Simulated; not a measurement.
# Hf: stress in a strained cell

Aim: deform Hf (zz strain of -2 %) and compute stress, forces and field gradients with LAPW, PAW and all-electron datasets made for the crystal.

Program: an electronic-structure code. Level of theory: DFT PBE, scalar-relativistic. These are calculated values, not measurements.

## 1. The system as given

Symmetry: Im-3m, No. 229, cubic system. Conventional cell: a = 3.610 Å, b = 3.610 Å, c = 3.610 Å, α = 90.00°, β = 90.00°, γ = 90.00°. Hf (site symmetry m-3m) has 8 Hf at 3.13 Å as nearest neighbours.

Coordinates:

```cif
data_structure
_symmetry_space_group_name_H-M 'P 1'
_symmetry_Int_Tables_number 1
_cell_length_a 3.1264
_cell_length_b 3.1264
_cell_length_c 3.1264
_cell_angle_alpha 109.471
_cell_angle_beta 109.471
_cell_angle_gamma 109.471
_cell_volume 23.52
loop_
_atom_site_label
_atom_site_type_symbol
_atom_site_fract_x
_atom_site_fract_y
_atom_site_fract_z
_atom_site_occupancy
Hf1 Hf 0.00000 0.00000 0.00000 1
```

## 2. The deformed structure

Space group Im-3m before, I4/mmm after.

## 3. LAPW, all electrons

The input, input.yaml:

```yaml
crystal:
  lattice:
    - [-1.805, 1.805, 1.7689]
    - [1.805, -1.805, 1.7689]
    - [1.805, 1.805, -1.7689]
  atoms:
    - { symbol: Hf, position: [0.0, 0.0, 0.0] }
kpoints:
  mp_grid: { grid: [14, 14, 14] }
  band_path:
    path:
      - [0.0, 0.0, 0.0]
      - [0.0, 0.0, 0.5]
      - [-0.5, 0.5, 0.5]
      - [0.0, 0.0, 0.0]
      - [0.4901, 0.4901, -0.4901]
      - [-0.4901, 0.5099, 0.4901]
      - [-0.5, 0.5, 0.5]
      - [0.0, 0.0, 0.5]
      - [0.25, 0.25, 0.25]
    npoints: 5
scf:
  occupations: { method: fermi_dirac, width: 0.05 }
hamiltonian:
  xc: pbe
  pseudopotentials: { kind: all_electron, lapw: { basis_error: 0.0005 } }
output:
  forces: true
  stress: true
  eigenvalues: true
```

Run with:

```console
$ dft run input.yaml --threads 1 --pin off --max-ram 3072MiB --backend cpu --events-out ev --progress --plain --runs-dir out
```

What it wrote:

```text
LAPW: plane waves up to 7.851 Å⁻¹, error target 5.0e-4 eV per atom; small_component_spin mean_spin; Hf in spheres of 1.553 Å, 36 of its electrons in bands, Dirac shells []
Engine: dft
Pseudopotentials: kind: all_electron
Pseudopotential: Hf, LAPW, valence charge 36, Koelling and Harmon's equation, gaussian nucleus
Functional definition: PBE
  parameter kappa = 0.804
  parameter beta = 0.06672455060314922
  exchange = pbe_x(kappa = kappa, mu = beta*pi^2/3)
  correlation = pbe_c(beta = beta)
Crystal: 1 atoms, lattice volume = 23.052 Å³
Basis set: ecut = 234.86766146688325 eV, 193 PW (Γ), exchange–correlation at level 2
Bands: 22, of which v1, the nominal top of the filled ones, is band 18 counted from 1 (17 counted from 0)
Symmetry: 16 space group operations
Space group: I4/mmm (ITA 139), of the structure as read, at distance tolerance 2.8e-5 Å
k-points: 244 of 2744
Non-local potential: Hf, projectors of the file, none
Initial density: superposition of atomic densities (chi_scale 0.1, normalization cell)
Initial wavefunctions: plane waves of lowest kinetic energy (no species holds an atomic orbital)
Functional: x = pbe(κ = 0.804, μ = 0.2195149727645171), c = pbe(β = 0.06672455060314922)
iter 1 solved again at ethr=2.28e-4 eV; its pass at ethr=1.00e-1 eV (dr2=8.20e-2 eV) is discarded
SCF iter   1: F=—  HF=-410250.171216 eV  |F-HF|=—  |Δ(HF+E_count)|=         —  Δρ=2.00e-2  dr2=8.23e-2  ethr=2.28e-4  ⟨swp⟩=2.8  Hψ=34098  notcnv=0
preconditioner: auto → Kerker (q_TF=auto, 2.939 Å⁻¹)  [metal: Δε(μ)=0.011 eV  Ē_g=17.818 eV  σ=0.050 eV  W_gap=0.05  n_scr=12 (ndim 8)  ℏωp=37.9 eV  f_vac=0.000  D(μ)=2.01/eV (n_scr^D=18)]
SCF iter   2: F=—  HF=-410250.085342 eV  |F-HF|=—  |Δ(HF+E_count)|=   8.59e-2  Δρ=1.11e-2  dr2=2.95e-2  ethr=2.28e-4  ⟨swp⟩=2.0  Hψ=17081  notcnv=0
SCF iter   3: F=—  HF=-410250.073545 eV  |F-HF|=—  |Δ(HF+E_count)|=   1.18e-2  Δρ=8.16e-3  dr2=1.73e-2  ethr=8.19e-5  ⟨swp⟩=2.0  Hψ=16194  notcnv=0
SCF iter   4: F=—  HF=-410250.066646 eV  |F-HF|=—  |Δ(HF+E_count)|=   6.90e-3  Δρ=4.58e-3  dr2=6.30e-3  ethr=4.81e-5  ⟨swp⟩=2.0  Hψ=16006  notcnv=0
iter 5 solved again at ethr=1.29e-6 eV; its pass at ethr=1.75e-5 eV (dr2=4.63e-4 eV) is discarded
SCF iter   5: F=—  HF=-410250.067247 eV  |F-HF|=—  |Δ(HF+E_count)|=   6.01e-4  Δρ=1.20e-3  dr2=4.63e-4  ethr=1.29e-6  ⟨swp⟩=2.0  Hψ=26840  notcnv=0
SCF iter   6: F=—  HF=-410250.067301 eV  |F-HF|=—  |Δ(HF+E_count)|=   5.37e-5  Δρ=3.28e-4  dr2=1.89e-5  ethr=1.29e-6  ⟨swp⟩=2.0  Hψ=16198  notcnv=0
SCF iter   7: F=—  HF=-410250.067301 eV  |F-HF|=—  |Δ(HF+E_count)|=   7.18e-7  Δρ=6.19e-5  dr2=7.03e-7  ethr=5.26e-8  ⟨swp⟩=2.0  Hψ=16198  notcnv=0
SCF iter   8: F=-410250.067301 eV  HF=-410250.067301 eV  |F-HF|=9.31e-10  |Δ(HF+E_count)|=   4.82e-8  Δρ=1.05e-5  dr2=1.52e-8  ethr=1.95e-9  ⟨swp⟩=2.0  Hψ=16198  notcnv=0
SCF 1 converged in 8 iterations: F = -410250.067301 eV  dr2 = 1.52e-8
NSCF: frozen V_eff on 41 k-points
SCF converged after 8 iterations
Free energy (F): -410250.067301 eV
Harris-Foulkes:  -410250.067301 eV  (|F-HF|=9.31e-10)
Internal energy: -410250.050212 eV  (E = F + TS)
E sigma→0 (E₀):  -410250.058756 eV
Entropy (-TS):   -0.017090 eV (-17.090 meV/atom)
Fermi energy:    19.218749 eV
--- Per-component energies (eV) ---
  E_band       = -1791.971783
  E_kinetic    = 456477.296850
  E_xc         = -8414.810124
  E_electrostatic = -858312.536939  (all electrons and nuclei)
  E_smearing   = -0.017090  (= −TS)
  E_closure    = 0.000000  (closes the sum)
  E_atoms      = -410242.921030  (free atoms, spherical and without spin; not in F)
  Σ components = -410250.067301   (vs F -410250.067301, Δ=0.00e0)
  Basis errors (estimates in eV, not in F): energy 1.1e-4 per atom: plane waves 1.1e-4 (5.5e-5 summed), levels above the bands 1.8e-62, relativity 3.6e-8, radial functions 7.3e-6, core shells 2.3e-7; eigenvalues (radial functions only) 4.4e-7; not estimated: angular momenta, meshes, grids; target (lapw.basis_error) 5.0e-4; muffin-tin radii Hf 1.553 Å
--- Forces (eV/Å), atoms counted from 1 ---
  atom   1  Hf    -0.00000000     0.00000000     0.00000000
  max |Σ_I F_I| component: 9.86e-32 eV/Å
--- Stress (GPa, compression-positive) ---
       -2.737358       0.000000       0.000000
        0.000000      -2.737358       0.000000
        0.000000       0.000000      -3.997541
  P = ⅓ Tr σ = -3.1574 GPa (-31.574 kbar)
--- Band table (eV; the first three rows and the last of 244) ---
  k-point 0: bands = ["-181.8314", "-181.8314", "-181.8314", "-181.8309", "-181.8286", "-42.4051", "-10.6994", "-10.6994", "-10.6991", "7.6267", "7.6267", "7.6275", "7.6921", "7.6921", "7.6951", "7.7204", "12.2942", "20.5812", "20.7999", "20.7999", "23.2648", "23.5676"]
  k-point 1: bands = ["-181.8314", "-181.8314", "-181.8314", "-181.8309", "-181.8286", "-42.4022", "-10.7385", "-10.7110", "-10.6991", "7.6277", "7.6293", "7.6298", "7.6899", "7.6915", "7.6943", "7.7174", "12.4735", "20.5411", "20.6798", "20.9787", "23.0699", "23.5580"]
  k-point 2: bands = ["-181.8314", "-181.8314", "-181.8314", "-181.8309", "-181.8286", "-42.3941", "-10.8466", "-10.7441", "-10.6984", "7.6301", "7.6362", "7.6365", "7.6837", "7.6899", "7.6901", "7.7107", "12.9878", "20.3488", "20.3651", "21.5062", "22.7531", "23.5487"]
  k-point 243: bands = ["-181.8314", "-181.8314", "-181.8314", "-181.8309", "-181.8286", "-42.3010", "-11.2311", "-11.2311", "-11.2013", "7.6109", "7.6552", "7.6562", "7.6562", "7.6994", "7.7013", "7.7013", "16.7503", "16.8019", "25.7552", "25.7552", "25.8226", "26.0619"]
```

Run time: 25 s. Hardware: 1 thread of Arm Neoverse V2, shared host; peak memory 0.46 GiB.

Result: pressure -3.16 GPa; no gap.

## 4. PAW with frozen cores

The input, input.yaml:

```yaml
crystal:
  lattice:
    - [-1.805, 1.805, 1.7689]
    - [1.805, -1.805, 1.7689]
    - [1.805, 1.805, -1.7689]
  atoms:
    - { symbol: Hf, position: [0.0, 0.0, 0.0] }
kpoints:
  mp_grid: { grid: [14, 14, 14] }
scf:
  occupations: { method: fermi_dirac, width: 0.05 }
hamiltonian:
  xc: pbe
  pseudopotentials: { kind: paw }
output:
  forces: true
  stress: true
  eigenvalues: true
  efg: { contact_densities: true }
  write_density: true
  write_potential: true
  elf: true
  volumetric_format: npy
```

Run with:

```console
$ dft run input.yaml --threads 1 --pin off --max-ram 3072MiB --backend cpu --events-out ev --progress --plain --runs-dir out
```

What it wrote:

```text
Hf: output.efg is read without spin–orbit coupling, which moves field gradients at and beside such atoms by some per cent and up to a factor of two; PAW files take it under magnetization.noncollinear and magnetization.spin_orbit
[... 1 set-up line as earlier in the session ...]
Pseudopotentials: kind: paw
Pseudopotential: Hf, paw, valence charge 26, recommended cutoff 420 eV (normal)
[... 5 set-up lines as earlier in the session ...]
Crystal: 1 atoms, lattice volume = 23.052 Å³
Basis set: ecut = 420 eV, 441 PW (Γ), exchange–correlation on 48×48×48 points (8 copies of the dense FFT grid, shifted against one another)
Bands: 17, of which v1, the nominal top of the filled ones, is band 13 counted from 1 (12 counted from 0)
[... 2 set-up lines as earlier in the session ...]
k-points: 244 of 2744
Non-local potential: Hf, projectors of the file, l = 0: 3, l = 1: 2, l = 2: 2, l = 3: 3
PAW form: soft (Blöchl's): semilocal exchange-correlation on the pseudo side does not see the compensation charge
PAW one-centre angular grid: Hf, 590 points (default); XC on 64 Gauss nodes
Initial density: superposition of atomic densities (neutral atoms: chi_scale 0, normalization atom), corrected by the library's trained network
Initial wavefunctions: pseudopotential atomic-orbital guess
[... 1 set-up line as earlier in the session ...]
SCF iter   1: F=—  HF=-15721.183877 eV  |F-HF|=—  |Δ(HF+E_count)|=         —  Δρ=2.33e-3  dr2=5.89e-4  ethr=1.77e-3  ⟨swp⟩=5.1  Hψ=17597  notcnv=0
preconditioner: auto → Kerker (q_TF=auto, 2.784 Å⁻¹)  [metal: Δε(μ)=0.002 eV  Ē_g=18.408 eV  σ=0.050 eV  W_gap=0.01  n_scr=12 (ndim 8)  ℏωp=37.9 eV  f_vac=0.000  D(μ)=2.11/eV (n_scr^D=18)]
SCF iter   2: F=—  HF=-15721.183770 eV  |F-HF|=—  |Δ(HF+E_count)|=   1.07e-4  Δρ=1.39e-3  dr2=2.37e-4  ethr=2.27e-6  ⟨swp⟩=2.6  Hψ=9114  notcnv=0
SCF iter   3: F=—  HF=-15721.183777 eV  |F-HF|=—  |Δ(HF+E_count)|=   6.55e-6  Δρ=2.13e-4  dr2=7.72e-6  ethr=9.13e-7  ⟨swp⟩=1.8  Hψ=4535  notcnv=0
SCF iter   4: F=—  HF=-15721.183780 eV  |F-HF|=—  |Δ(HF+E_count)|=   3.73e-6  Δρ=1.32e-4  dr2=2.64e-6  ethr=2.97e-8  ⟨swp⟩=2.0  Hψ=7156  notcnv=0
SCF iter   5: F=—  HF=-15721.183779 eV  |F-HF|=—  |Δ(HF+E_count)|=   1.44e-6  Δρ=3.41e-5  dr2=1.45e-7  ethr=1.02e-8  ⟨swp⟩=2.0  Hψ=7002  notcnv=0
SCF iter   6: F=-15721.183779 eV  HF=-15721.183779 eV  |F-HF|=4.87e-10  |Δ(HF+E_count)|=   1.28e-7  Δρ=7.80e-6  dr2=1.34e-8  ethr=3.85e-10  ⟨swp⟩=9.2  Hψ=28359  notcnv=0
SCF 1 converged in 6 iterations: F = -15721.183779 eV  dr2 = 1.34e-8
SCF converged after 6 iterations
Free energy (F): -15721.183779 eV
Harris-Foulkes:  -15721.183779 eV  (|F-HF|=4.87e-10)
Internal energy: -15721.166688 eV  (E = F + TS)
E sigma→0 (E₀):  -15721.175233 eV
Entropy (-TS):   -0.017091 eV (-17.091 meV/atom)
Fermi energy:    18.912356 eV
--- Per-component energies (eV) ---
  E_band       = 18.473725
  E_kinetic    = 423.412010
  E_local      = -5149.096189  (includes V_loc(G=0)·N_el)
  E_nonlocal   = -1244.580967
  E_hartree    = 2415.759090
  E_xc         = -299.646839
  E_vxc        = -265.607072  (∫ρ·V_xc dr)
  E_paw        = -6927.408215  (= ΣΔE_a)
  E_vpaw       = 1422.836790  (= ΣTr[D̂ρ^β])
  E_aug_tail   = -0.000001  (compensation charges beyond the density's cutoff)
  E_ewald      = -4939.605576
  E_smearing   = -0.017091  (= −TS)
  E_closure    = -0.000000  (closes the sum)
  Σ components = -15721.183779   (vs F -15721.183779, Δ=0.00e0)
--- Forces (eV/Å), atoms counted from 1 ---
  atom   1  Hf     0.00000000     0.00000000    -0.00000000
  max |Σ_I F_I| component: 4.44e-31 eV/Å
--- Stress (GPa, compression-positive) ---
       -2.751119       0.000000       0.000000
        0.000000      -2.751119       0.000000
        0.000000       0.000000      -4.015269
  P = ⅓ Tr σ = -3.1725 GPa (-31.725 kbar)
--- PAW observables at the nuclei: V_zz in 10²¹ V/m², potentials from the cell's mean, atoms counted from 1 ---
  atom   1  Hf V_zz =    +0.008622   η = 0.0000   by run symmetry: allowed
            electrostatic potential = -14182.776754 V   contact ρ = 7528668.174187 e/Å³
--- Band table (eV; the first three rows and the last of 244) ---
  k-point 0: bands = ["-42.7065", "-11.0041", "-11.0041", "-11.0039", "7.3262", "7.3262", "7.3271", "7.3919", "7.3919", "7.3949", "7.4199", "11.9879", "20.2754", "20.4940", "20.4940", "22.9596", "23.2625"]
  k-point 1: bands = ["-42.7036", "-11.0432", "-11.0157", "-11.0038", "7.3272", "7.3288", "7.3293", "7.3896", "7.3912", "7.3940", "7.4168", "12.1673", "20.2351", "20.3739", "20.6727", "22.7644", "23.2527"]
  k-point 2: bands = ["-42.6955", "-11.1514", "-11.0489", "-11.0032", "7.3296", "7.3358", "7.3360", "7.3835", "7.3897", "7.3897", "7.4102", "12.6818", "20.0423", "20.0589", "21.1999", "22.4473", "23.2429"]
  k-point 243: bands = ["-42.6024", "-11.5360", "-11.5360", "-11.5063", "7.3102", "7.3549", "7.3559", "7.3559", "7.3990", "7.4009", "7.4009", "16.4443", "16.4958", "25.4496", "25.4496", "25.5170", "25.7525"]
```

Run time: 6.7 s. Hardware: 1 thread of Arm Neoverse V2, shared host; peak memory 0.42 GiB.

In short: pressure -3.17 GPa; no gap.

The fields are shown in the conventional cell of this run's space group, carried over from its grid by interpolation.

Density in a lattice plane of the grid's cell (edges 3.61 and 3.54 Å, at 0.000 of the third edge), which holds Hf.

Ten even steps from '0' (0.16 e/Å³) to '9' (35.53 e/Å³):
```
875310000000000000001357
553210000000000000001235
322100000000000000000122
110000000000000000000001
000000000000000000000000
000000000000000000000000
000000000000000000000000
000000000000000000000000
000000000000000000000000
000000000000000000000000
000000000000000000000000
000000000000000000000000
000000000000000000000000
000000000000000000000000
000000000000000000000000
110000000000000000000001
322100000000000000000122
553210000000000000001235
875310000000000000001357
986420000000000000002468
```
Columns run along the first of these edges and rows up along the second, over one cell in 24 and 20 even steps from the bottom left corner. Atoms in the plane (fractional): Hf at (0.00, 0.00).

ELF in the same plane.

Ten even steps from ' ' (0.14) to '@' (0.84):
```
@@@@@@@@@@**--      ::--==--::      --**@@@@@@@@
@@@@@@@@%%++::    ..::==++==::..    ::++%%@@@@@@
@@@@%%##**--..    ::--++++++--..    ..--**##%%@@
####**++--..    ..::==++**++==::..    ..--++**##
==----::..    ..::==++++**++++==::..    ..::----
....        ..::--==++++**++++==--::..        ..
        ..::--==++++++++++++++++++==--::..      
......::--====++++++++++++++++++++++====--::....
------==++++******++++======++++******++++==----
======++++********++++======++++********++++====
------==++++******++++======++++******++++==----
......::--====++++++++++++++++++++++====--::....
        ..::--==++++++++++++++++++==--::..      
....        ..::--==++++**++++==--::..        ..
==----::..    ..::==++++**++++==::..    ..::----
####**++--..    ..::==++**++==::..    ..--++**##
@@@@%%##**--..    ..--++++++--::    ..--**##%%@@
@@@@@@@@%%++::    ..::==++==::..    ::++%%@@@@@@
@@@@@@@@@@**--      ::--==--::      --**@@@@@@@@
%%@@@@@@@@**--..    ::--==--::    ..--**@@@@@@@@
```
Columns run along the first of these edges and rows up along the second, over one cell in 24 and 20 even steps from the bottom left corner. Atoms in the plane (fractional): Hf at (0.00, 0.00).

Both are smooth fields of the valence electrons: close to the nuclei they are not physical.

The highest ELF values outside the cores: 0.59 between the atoms, 2.0 Å from Hf.

(Continued in part 2 of 2.)
